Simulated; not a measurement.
Geometry optimisation, DFT PBE-D3(BJ), scalar-relativistic, plane waves, PAW.

The input (input.yaml):

```yaml
crystal:
  lattice:
    - [-3.904451, -6.762708, 0.0]
    - [5.856677, -3.381354, 0.0]
    - [0.0, 0.0, 6.450783]
  atoms:
    - { symbol: Si, position: [0.4988273, 0.6638292, 0.8712332] }
    - { symbol: Si, position: [0.5018726, 0.3300827, 0.3682651] }
    - { symbol: Ge, position: [0.5012601, 0.6662364, 0.5079804] }
    - { symbol: Ge, position: [0.5027581, 0.3333007, 0.0095332] }
    - { symbol: Si, position: [0.2460985, 0.1605669, 0.8759495] }
    - { symbol: Ge, position: [0.253948, 0.1672498, 0.5057914] }
    - { symbol: Ge, position: [0.2502654, 0.8402908, -0.0048452] }
    - { symbol: Si, position: [-0.0024053, 0.6722147, 0.8838774] }
    - { symbol: Si, position: [0.001835, 0.3370505, 0.3776126] }
    - { symbol: Ge, position: [0.0003953, 0.6594062, 0.5086007] }
    - { symbol: Ge, position: [0.0030671, 0.3300414, 0.0032388] }
    - { symbol: Si, position: [0.7478294, 0.1719487, 0.8694944] }
    - { symbol: Sb, position: [0.7491342, 0.835686, 0.3867896], spin: 1.0 }
    - { symbol: Ge, position: [0.7518488, 0.168103, 0.502071] }
    - { symbol: Ge, position: [0.7489434, 0.8344171, -0.0024005] }
magnetization:
  spin_polarized: true
total_charge: -2
basis:
  ecutwfc: 420.0
kpoints:
  mp_grid: { grid: [2, 2, 2] }
hamiltonian:
  xc: pbe
  dispersion: d3bj
  pseudopotentials: { kind: paw, paw: { folder: soft_1 } }
scf:
  occupations: { method: fermi_dirac, width: 0.05 }
  lower_state_search: "off"
relax:
  f_tol: 0.03
  max_steps: 60
  adjacent_minimum: "off"
```

Launched with:

```bash
$ dft run input.yaml --threads 4 --pin off --max-ram 10240MiB --backend cpu --events-out ev --progress --plain --runs-dir out
```

Question: Where does it end, and by what steps?

Answer: It converged. Limits of this set-up: coarse k mesh, charged cell in a uniform background, uncorrected. After 6 steps the energy has fallen by 2.808 eV; Ge3 moved furthest, 0.66 Å. Joined: Ge3–Ge10 (3.90 → 2.62 Å).

| step | energy less start (eV) | largest force component (eV/Å) | accepted |
| --- | --- | --- | --- |
| 0 | 0.0000 | 3.423 | yes |
| 1 | -1.4877 | 1.449 | yes |
| 2 | -2.2439 | 1.220 | yes |
| 3 | -2.6534 | 0.542 | yes |
| 4 | -2.8005 | 0.147 | yes |
| 5 | -2.7835 | 0.416 | no |
| 6 | -2.8083 | 0.014 | yes |

```xyz
15
Lattice="-3.9045 -6.7627 0.0000 5.8567 -3.3814 0.0000 0.0000 0.0000 6.4508" Properties=species:S:1:pos:R:3
Si 2.039 -5.519 5.617
Si 0.099 -4.401 2.472
Ge 2.326 -5.110 3.218
Ge 0.037 -4.479 0.031
Si -0.077 -2.213 5.639
Ge -0.311 -2.078 3.150
Ge 3.920 -4.521 0.373
Si 3.845 -2.392 5.618
Si 1.906 -1.271 2.472
Ge 3.631 -2.844 3.220
Ge 1.943 -1.179 0.031
Si -1.893 -5.674 5.658
Sb 1.859 -7.841 2.483
Ge -1.729 -5.767 3.235
Ge 1.928 -7.879 -0.232
```

Whether the end is a true minimum wasn't checked by a vibrational analysis.

Run time: 39 s on 4 threads of Arm Neoverse V2, with other jobs on the host, peak memory 1.2 GiB.
